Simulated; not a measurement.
**TaSi2: random packings**

This session takes TaSi2 and sets out to throw the atoms together at random, relax, and see how far above the crystal the cells end.

Method: DFT PBE, scalar-relativistic, plane waves, PAW.

3 further runs of the same task are left out: 1 that didn't finish, 2 set aside as unsound or not needed.

## Step 1: The starting structure

It takes space group P6_422 (No. 181, hexagonal). The conventional cell has a = 4.806 Å, b = 4.806 Å, c = 6.597 Å, α = 90.00°, β = 90.00°, γ = 120.00°. Ta (site symmetry 222) has 10 Si at 2.62 to 2.84 Å as nearest neighbours. Si (site symmetry 2) has 5 Si at 2.57 to 2.84 Å and 5 Ta at 2.62 to 2.84 Å as nearest neighbours.

As a file:

```cif
data_structure
_symmetry_space_group_name_H-M 'P 1'
_symmetry_Int_Tables_number 1
_cell_length_a 4.8062
_cell_length_b 4.8062
_cell_length_c 6.5969
_cell_angle_alpha 90.000
_cell_angle_beta 90.000
_cell_angle_gamma 120.000
_cell_volume 131.97
loop_
_atom_site_label
_atom_site_type_symbol
_atom_site_fract_x
_atom_site_fract_y
_atom_site_fract_z
_atom_site_occupancy
Ta1 Ta 0.50000 0.00000 0.00000 1
Ta2 Ta 0.50000 0.50000 0.66667 1
Ta3 Ta 0.00000 0.50000 0.33333 1
Si1 Si 0.15886 0.31773 0.00000 1
Si2 Si 0.84114 0.15886 0.66667 1
Si3 Si 0.68227 0.84114 0.33333 1
Si4 Si 0.84114 0.68227 0.00000 1
Si5 Si 0.15886 0.84114 0.66667 1
Si6 Si 0.31773 0.15886 0.33333 1
```

It is the result of an earlier relaxation at this level (volume 14.66 Å³/atom; gap on the mesh: none (metal)).

Its energy, with the smearing taken to zero, is -33615.9187 eV for the 9-atom cell on a 12×12×6 mesh; differences below count from it.

## Step 2: Cell: atoms packed at random at 1.25 times the crystal's volume

3 Ta, 6 Si were thrown into a skewed cell at random, at 1.25 times a reference volume of the solid, and pushed apart as soft spheres.

The cell holds 3 Ta, 6 Si: a = 5.212 Å, b = 5.931 Å, c = 5.378 Å, α = 96.14°, β = 91.52°, γ = 86.70°.

## Step 3: Relaxing on a coarse mesh

Cell and atoms move without symmetry, on a coarse mesh with loose thresholds.

Input file input.yaml:

```yaml
crystal:
  lattice:
    - [5.20907, 0.157907, -0.065835]
    - [0.157907, 5.920927, -0.301179]
    - [-0.065835, -0.301179, 5.368695]
  atoms:
    - { symbol: Ta, position: [0.7323399885, 0.0183223439, 0.9401940575] }
    - { symbol: Ta, position: [0.2229899269, 0.9185010373, 0.541378125] }
    - { symbol: Ta, position: [0.0290531861, 0.4410875949, 0.6736311904] }
    - { symbol: Si, position: [0.4472064063, 0.4731723218, 0.324992448] }
    - { symbol: Si, position: [0.1693461585, 0.2279881411, 0.1558396579] }
    - { symbol: Si, position: [0.5326284084, 0.5322260694, 0.9064790918] }
    - { symbol: Si, position: [0.8428152203, 0.6483738536, 0.253601672] }
    - { symbol: Si, position: [0.2136444546, 0.781773763, 0.0250554103] }
    - { symbol: Si, position: [0.6643430585, 0.1463012333, 0.4535121273] }
  symmetry: { detect: false }
basis:
  ecutwfc: 420
kpoints:
  mp_grid: { grid: [3, 2, 3], shift: [0.0, 0.5, 0.0] }
hamiltonian:
  xc: pbe
scf:
  occupations: { method: gaussian, width: 0.1 }
  lower_state_search: "off"
output:
  forces: true
  stress: true
  eigenvalues: true
relax:
  adjacent_minimum: "off"
  f_tol: 0.04
  max_steps: 70
  cell: { stress_tol: 0.3 }
```

Run with:

```bash
dft run input.yaml --threads 2 --pin off --max-ram 5120MiB --backend cpu --events-out ev --progress --plain --runs-dir out
```

The program printed, shortened:

```text
Warning: RAYON_NUM_THREADS=2 ignored (pool sized by the plan → 2); use --threads N
[...]
Pseudopotentials: kind: paw
Pseudopotential: Ta, paw, valence charge 13, recommended cutoff 420 eV (normal), Ta.paw
Pseudopotential: Si, paw, valence charge 4, recommended cutoff 420 eV (normal), Si.paw
Functional definition: PBE
[...]
Crystal: 9 atoms, lattice volume = 164.958 Å³
Basis set: ecut = 420 eV, 3221 PW (Γ), exchange–correlation on 72×80×72 points (8 copies of the dense FFT grid, shifted against one another)
Bands: 41, of which v1, the nominal top of the filled ones, is band 32 counted from 1 (31 counted from 0)
Symmetry: 1 space group operations
k-points: 9 of 18 (time reversal used)
[...]
SCF iter   1: F=—  HF=-33607.616900 eV  |F-HF|=—  |Δ(HF+E_count)|=         —  Δρ=5.16e-3  dr2=3.27e-2  ethr=1.77e-3  ⟨swp⟩=6.6  Hψ=1676  notcnv=0
[...]
relax step   1: F+E_penalty+E_count = -33607.61682451 eV  Δ(F+E_penalty+E_count) = +0.000e0 eV  max|allowed force component| = 2.374e0 eV/Å  Δτ_max = 0.0000 Å  P = -13.631 GPa  Ω = 164.958 Å³  (7 SCF iters, dr2 threshold 1.00e-7 eV, accepted)
[...]
relax step   4: F+E_penalty+E_count = -33611.65882240 eV  Δ(F+E_penalty+E_count) = -6.390e-1 eV  max|allowed force component| = 8.849e-1 eV/Å  Δτ_max = 0.1964 Å  P = +2.296 GPa  Ω = 138.149 Å³  energy of the carried Pulay correction = +5.786e-3 eV  (6 SCF iters, dr2 threshold 9.00e-7 eV, accepted)
[...]
relax step   7: F+E_penalty+E_count = -33612.58848781 eV  Δ(F+E_penalty+E_count) = -2.212e-1 eV  max|allowed force component| = 3.574e-1 eV/Å  Δτ_max = 0.1947 Å  P = +0.106 GPa  Ω = 137.523 Å³  energy of the carried Pulay correction = +5.933e-3 eV  (6 SCF iters, dr2 threshold 9.00e-7 eV, accepted)
[...]
relax step  10: F+E_penalty+E_count = -33612.81679905 eV  Δ(F+E_penalty+E_count) = -4.002e-2 eV  max|allowed force component| = 3.727e-1 eV/Å  Δτ_max = 0.1146 Å  P = +0.543 GPa  Ω = 137.146 Å³  energy of the carried Pulay correction = +6.022e-3 eV  (6 SCF iters, dr2 threshold 9.00e-7 eV, accepted)
relax step  11: F+E_penalty+E_count = -33612.88405103 eV  Δ(F+E_penalty+E_count) = -6.725e-2 eV  max|allowed force component| = 2.069e-1 eV/Å  Δτ_max = 0.0625 Å  P = -0.466 GPa  Ω = 138.035 Å³  energy of the carried Pulay correction = +5.813e-3 eV  (6 SCF iters, dr2 threshold 9.00e-7 eV, accepted)
relax step  12: F+E_penalty+E_count = -33613.06294119 eV  Δ(F+E_penalty+E_count) = -1.789e-1 eV  max|allowed force component| = 3.174e-1 eV/Å  Δτ_max = 0.1827 Å  P = -0.022 GPa  Ω = 138.241 Å³  energy of the carried Pulay correction = +5.764e-3 eV  (6 SCF iters, dr2 threshold 9.00e-7 eV, accepted)
```

## Step 4: The log goes on: atoms packed at random at 1.25 times the crystal's volume

The log, continued:

```text
relax step  13: F+E_penalty+E_count = -33613.53064021 eV  Δ(F+E_penalty+E_count) = -4.677e-1 eV  max|allowed force component| = 4.722e-1 eV/Å  Δτ_max = 0.1595 Å  P = +0.442 GPa  Ω = 138.209 Å³  energy of the carried Pulay correction = +5.772e-3 eV  (6 SCF iters, dr2 threshold 9.00e-7 eV, accepted)
relax step  14: F+E_penalty+E_count = -33613.69573285 eV  Δ(F+E_penalty+E_count) = -1.651e-1 eV  max|allowed force component| = 4.958e-1 eV/Å  Δτ_max = 0.1156 Å  P = +1.267 GPa  Ω = 137.641 Å³  energy of the carried Pulay correction = +5.905e-3 eV  (6 SCF iters, dr2 threshold 9.00e-7 eV, accepted)
relax step  15: F+E_penalty+E_count = -33613.88840556 eV  Δ(F+E_penalty+E_count) = -1.927e-1 eV  max|allowed force component| = 1.984e-1 eV/Å  Δτ_max = 0.1926 Å  P = -0.308 GPa  Ω = 137.061 Å³  energy of the carried Pulay correction = +6.042e-3 eV  (6 SCF iters, dr2 threshold 9.00e-7 eV, accepted)
relax step  16: F+E_penalty+E_count = -33613.91718611 eV  Δ(F+E_penalty+E_count) = -2.878e-2 eV  max|allowed force component| = 2.014e-1 eV/Å  Δτ_max = 0.0946 Å  P = +1.288 GPa  Ω = 135.859 Å³  energy of the carried Pulay correction = +6.328e-3 eV  (6 SCF iters, dr2 threshold 9.00e-7 eV, accepted)
relax step  17: F+E_penalty+E_count = -33613.95316811 eV  Δ(F+E_penalty+E_count) = -3.598e-2 eV  max|allowed force component| = 1.709e-1 eV/Å  Δτ_max = 0.0428 Å  P = +0.186 GPa  Ω = 136.814 Å³  energy of the carried Pulay correction = +6.101e-3 eV  (6 SCF iters, dr2 threshold 9.00e-7 eV, accepted)
relax step  18: F+E_penalty+E_count = -33613.94991816 eV  Δ(F+E_penalty+E_count) = +3.250e-3 eV  max|allowed force component| = 1.148e-1 eV/Å  Δτ_max = 0.0359 Å  P = +0.094 GPa  Ω = 136.895 Å³  energy of the carried Pulay correction = +6.082e-3 eV  (6 SCF iters, dr2 threshold 9.00e-7 eV, rejected (line search))
relax step  19: F+E_penalty+E_count = -33613.97301829 eV  Δ(F+E_penalty+E_count) = -1.985e-2 eV  max|allowed force component| = 3.446e-2 eV/Å  Δτ_max = 0.0380 Å  P = -0.176 GPa  Ω = 137.113 Å³  energy of the carried Pulay correction = +6.030e-3 eV  (8 SCF iters, accepted)
relax step  20: F+E_penalty+E_count = -33613.97448021 eV  Δ(F+E_penalty+E_count) = -1.462e-3 eV  max|allowed force component| = 3.008e-2 eV/Å  Δτ_max = 0.0136 Å  P = +0.018 GPa  Ω = 137.022 Å³  energy of the carried Pulay correction = +6.052e-3 eV  (5 SCF iters, dr2 threshold 9.00e-7 eV, accepted)
relax step  21: F+E_penalty+E_count = -33613.97561387 eV  Δ(F+E_penalty+E_count) = -1.134e-3 eV  max|allowed force component| = 1.455e-2 eV/Å  Δτ_max = 0.0062 Å  P = -0.058 GPa  Ω = 137.079 Å³  energy of the carried Pulay correction = +6.038e-3 eV  (4 SCF iters, dr2 threshold 4.85e-7 eV, accepted)
Basis set: ecut = 420 eV, 2675 PW (Γ), exchange–correlation on 72×90×72 points (8 copies of the dense FFT grid, shifted against one another)
Initial wavefunctions: pseudopotential atomic-orbital guess (no wavefunctions were taken with the density)
iter 1 solved again at ethr=5.97e-7 eV; its pass at ethr=3.10e-3 eV (dr2=3.76e-4 eV) is discarded
SCF iter   1: F=—  HF=-33613.976569 eV  |F-HF|=—  |Δ(HF+E_count)|=         —  Δρ=2.22e-4  dr2=3.42e-6  ethr=5.97e-7  ⟨swp⟩=3.1  Hψ=2605  notcnv=0
preconditioner: auto → Kerker (q_TF=auto, 2.397 Å⁻¹)  [metal: Δε(μ)=0.054 eV  Ē_g=6.868 eV  σ=0.100 eV  W_gap=0.30  n_scr=26 (ndim 8)  ℏωp=19.8 eV  f_vac=0.000  D(μ)=5.76/eV (n_scr^D=48)]
SCF iter   2: F=—  HF=-33613.976641 eV  |F-HF|=—  |Δ(HF+E_count)|=   7.17e-5  Δρ=1.14e-4  dr2=9.76e-7  ethr=5.44e-9  ⟨swp⟩=2.8  Hψ=585  notcnv=0
SCF iter   3: F=—  HF=-33613.976665 eV  |F-HF|=—  |Δ(HF+E_count)|=   2.44e-5  Δρ=3.61e-6  dr2=2.12e-8  ethr=1.55e-9  ⟨swp⟩=2.0  Hψ=604  notcnv=0
SCF iter   4: F=—  HF=-33613.976665 eV  |F-HF|=—  |Δ(HF+E_count)|=  5.97e-10  Δρ=1.47e-6  dr2=3.97e-9  ethr=5.14e-12  ⟨swp⟩=7.3  Hψ=1388  notcnv=0
SCF iter   5: F=-33613.976665 eV  HF=-33613.976665 eV  |F-HF|=1.09e-10  |Δ(HF+E_count)|=  4.66e-10  Δρ=3.09e-7  dr2=2.01e-10  ethr=5.14e-12  ⟨swp⟩=4.0  Hψ=1149  notcnv=0
SCF 22 converged in 5 iterations: F = -33613.976665 eV  dr2 = 2.01e-10
relax step  22: F+E_penalty+E_count = -33613.97666518 eV  Δ(F+E_penalty+E_count) = -1.051e-3 eV  max|allowed force component| = 1.500e-2 eV/Å  Δτ_max = 0.0000 Å  P = -0.053 GPa  Ω = 137.079 Å³  stress off target by 1.02e-1 GPa  SCF on the basis re-selected at this cell (its energy is not comparable with the rows above)  (5 SCF iters)
basis re-selected at this cell: Δ(F+E_penalty+E_count) = -1.051e-3 eV, ΔP = +0.005 GPa vs the last step (what re-selecting the basis moved, of the pressure what is left beyond the Pulay correction that the steps carried, after the strain that the cell walked since its last selection, with what the two solves' SCF thresholds leave and, on support functions, any second-order correction that the steps lacked; it is no measure of the basis error at this ecutwfc). The dense FFT grid was sized anew with the basis: this SCF ran on 36×45×36 points, the steps before it on 36×40×36, so part of this shift can come from that change (see relax.cell in the input reference). This SCF's stress stands 1.02e-1 GPa from its target on what of the cell is left free (relax.cell.stress_tol is 3.00e-1 GPa) and its largest allowed force component is 1.50e-2 eV/Å (relax.f_tol is 4.00e-2 eV/Å): within both
SCF converged after 5 iterations
Free energy (F): -33613.976665 eV
Harris-Foulkes:  -33613.976665 eV  (|F-HF|=1.09e-10)
Internal energy: -33613.947849 eV  (E = F + TS)
E sigma→0 (E₀):  -33613.962257 eV
Entropy (-TS):   -0.028816 eV (-3.202 meV/atom)
Fermi energy:    14.112066 eV
--- Per-component energies (eV) ---
  E_band       = -309.607291
  E_kinetic    = 1352.712514
  E_local      = -2563.017121  (includes V_loc(G=0)·N_el)
  E_nonlocal   = 196.020517
  E_hartree    = 981.405131
  E_xc         = -994.740415
  E_vxc        = -903.793810  (∫ρ·V_xc dr)
  E_paw        = -28266.093543  (= ΣΔE_a)
  E_vpaw       = -354.340060  (= ΣTr[D̂ρ^β])
  E_aug_tail   = 0.000514  (compensation charges beyond the density's cutoff)
  E_ewald      = -4320.235446
  E_smearing   = -0.028816  (= −TS)
  E_closure    = -0.000000  (closes the sum)
  Σ components = -33613.976665   (vs F -33613.976665, Δ=0.00e0)
--- Forces (eV/Å), atoms counted from 1 ---
  atom   1  Ta     0.00172225    -0.00191200    -0.01207418
  atom   2  Ta    -0.00106459     0.00524993     0.01358941
  atom   3  Ta     0.00003068    -0.00193487    -0.00186382
  atom   4  Si     0.00641379    -0.00921019     0.00353926
  atom   5  Si    -0.00187308     0.01482553    -0.00424435
  atom   6  Si    -0.00797959     0.00756558    -0.00427172
  atom   7  Si     0.00127540    -0.01500480     0.00330435
  atom   8  Si    -0.00039484     0.01339137    -0.00135918
  atom   9  Si     0.00187038    -0.01297043     0.00338060
  max |Σ_I F_I| component: 3.85e-7 eV/Å
--- Stress (GPa, compression-positive) ---
       -0.075384      -0.021154      -0.028839
       -0.021154      -0.033688       0.057383
       -0.028839       0.057383      -0.048486
  P = ⅓ Tr σ = -0.0525 GPa (-0.525 kbar)
--- Band table (eV; the first three rows and the last of 9) ---
  k-point 0: bands = ["-53.5617", "-53.5095", "-53.4711", "-20.2260", "-20.2197", "-20.1975", "-20.1819", "-20.1313", "-20.0644", "-20.0398", "-19.8671", "-19.8647", "1.4401", "3.7288", "6.3145", "6.9157", "7.5173", "7.7955", "8.9017", "9.4178", "9.7681", "9.9445", "10.4335", "10.6336", "11.0588", "11.8641", "11.8757", "11.9597", "12.3347", "12.7312", "13.6545", "13.9112", "14.7181", "15.3534", "16.3509", "16.4281", "16.6494", "17.0040", "17.8319", "17.9806", "18.2168"]
  k-point 1: bands = ["-53.5617", "-53.5028", "-53.4778", "-20.2248", "-20.2126", "-20.1884", "-20.1448", "-20.1249", "-20.0801", "-20.0332", "-19.9425", "-19.8496", "2.2104", "4.1947", "4.5144", "6.4319", "7.1180", "7.8474", "8.7620", "9.2855", "10.0336", "10.5508", "10.8400", "10.9777", "11.5549", "11.9119", "12.0344", "12.1599", "12.2145", "12.8975", "13.5899", "14.0752", "15.1309", "15.2860", "15.7460", "16.4460", "16.6194", "16.9713", "17.1315", "17.7568", "18.2604"]
  k-point 2: bands = ["-53.5617", "-53.5028", "-53.4778", "-20.2273", "-20.2105", "-20.1908", "-20.1398", "-20.1249", "-20.0792", "-20.0372", "-19.9414", "-19.8496", "2.1863", "4.2565", "4.4516", "6.5327", "7.3442", "7.8523", "8.8353", "8.9986", "9.7525", "10.0327", "10.5337", "11.5404", "11.7422", "11.8693", "12.1400", "12.3091", "12.4637", "12.6692", "13.5478", "13.8546", "15.1900", "15.5568", "16.1108", "16.4572", "16.9741", "17.2021", "17.3476", "17.9250", "18.0595"]
  k-point 8: bands = ["-53.5616", "-53.4999", "-53.4807", "-20.2488", "-20.2211", "-20.2066", "-20.1669", "-20.1305", "-20.0994", "-20.0272", "-19.8668", "-19.8359", "2.5430", "4.5999", "5.1198", "5.6589", "6.7749", "7.1638", "8.0795", "8.8276", "9.5200", "10.3287", "10.9354", "11.3811", "11.9814", "12.1623", "12.2905", "12.8207", "13.0050", "13.1473", "14.1308", "14.5699", "14.8613", "15.2424", "15.3046", "15.5424", "15.9210", "17.0744", "17.2799", "17.7117", "18.2217"]
--- Relaxed structure (21 steps of the walk, 20 accepted, 1 SCFs on fresh bases) ---
  F+E_penalty+E_count = -33613.97666518 eV   max|allowed force component| = 1.500e-2 eV/Å   (the final SCF, on the basis selected at the relaxed cell)
  cell:  # Å, volume = 137.0790 Å³
    - [4.8088598848215165, -0.07362355309538213, -0.6556196484645466]
    - [-0.08414639323911682, 6.048756912640869, -0.06190049980614956]
    - [-0.6684394943474459, -0.10057463921013629, 4.8061030554974495]
  atoms:
    - { symbol: Ta, position: [0.7945267963077771, -0.03471401769456932, 0.8865457440385053] }
    - { symbol: Ta, position: [0.17307762958291434, 0.9652957492471618, 0.5077958906281703] }
    - { symbol: Ta, position: [-0.016183044914343206, 0.4653204147909002, 0.6972260530645354] }
    - { symbol: Si, position: [0.4745180326816084, 0.6243040815557758, 0.5359930448234999] }
    - { symbol: Si, position: [0.14472117868618734, 0.30600799458169853, 0.2063172805041878] }
    - { symbol: Si, position: [0.4931626041123992, 0.30634520561660916, 0.8583834659587144] }
    - { symbol: Si, position: [0.8229478156788463, 0.6246041237072347, 0.18810846088613925] }
    - { symbol: Si, position: [0.32096655875506996, 0.7904494084474833, 0.03414509021424281] }
    - { symbol: Si, position: [0.6466292372095396, 0.14013339804770442, 0.3601687500820039] }
```

It took 2.8 min on 2 threads of Intel Xeon at 2.50GHz (Skylake/Cascade Lake), shared host; peak memory 0.44 GiB.

The steps of the relaxation:

```
step  energy from step 1 (eV/cell)  largest force component (eV/Å)  pressure (GPa)  volume (Å³)
   1                        0.0000                          2.3745          -13.63       164.96
   2                       -2.5008                          1.4907           -3.94       146.49
   3                       -3.4030                          0.8365            3.95       137.57
   4                       -4.0420                          0.8849            2.30       138.15
   5                       -4.4822                          0.7593           -0.31       139.38
   6                       -4.7505                          0.6077           -0.34       138.54
   7                       -4.9717                          0.3574            0.11       137.52
   8                       -5.1157                          0.4157            0.01       136.68
   9                       -5.1600                          0.3938            0.73       136.71
  10                       -5.2000                          0.3727            0.54       137.15
  11                       -5.2672                          0.2069           -0.47       138.04
  12                       -5.4461                          0.3174           -0.02       138.24
  13                       -5.9138                          0.4722            0.44       138.21
  14                       -6.0789                          0.4958            1.27       137.64
  15                       -6.2716                          0.1984           -0.31       137.06
  16                       -6.3004                          0.2014            1.29       135.86
  17                       -6.3363                          0.1709            0.19       136.81
 18x                       -6.3331                          0.1148            0.09       136.90
  19                       -6.3562                          0.0345           -0.18       137.11
  20                       -6.3577                          0.0301            0.02       137.02
  21                       -6.3588                          0.0146           -0.06       137.08
  22                       -6.3598                          0.0150           -0.05       137.08
```

Step 1 is the start. Step 22 repeats the geometry before on a plane-wave basis chosen anew for that cell, so the energy can jump there without any move; the table keeps such jumps. 1 step was tried and not accepted (marked x).

| input's cell | before | after | change |
| --- | --- | --- | --- |
| a (Å) | 5.212 | 4.854 | -6.9 % |
| b (Å) | 5.931 | 6.050 | +2.0 % |
| c (Å) | 5.378 | 4.853 | -9.7 % |
| α (°) | 96.14 | 91.66 | -4.48° |
| β (°) | 91.52 | 105.66 | +14.14° |
| γ (°) | 86.70 | 91.58 | +4.88° |
| volume (Å³/atom) | 18.33 | 15.23 | -16.9 % |

Largest move: Si6, 1.38 Å, apart from the change of the cell.

(Part 1 of 2 ends here.)
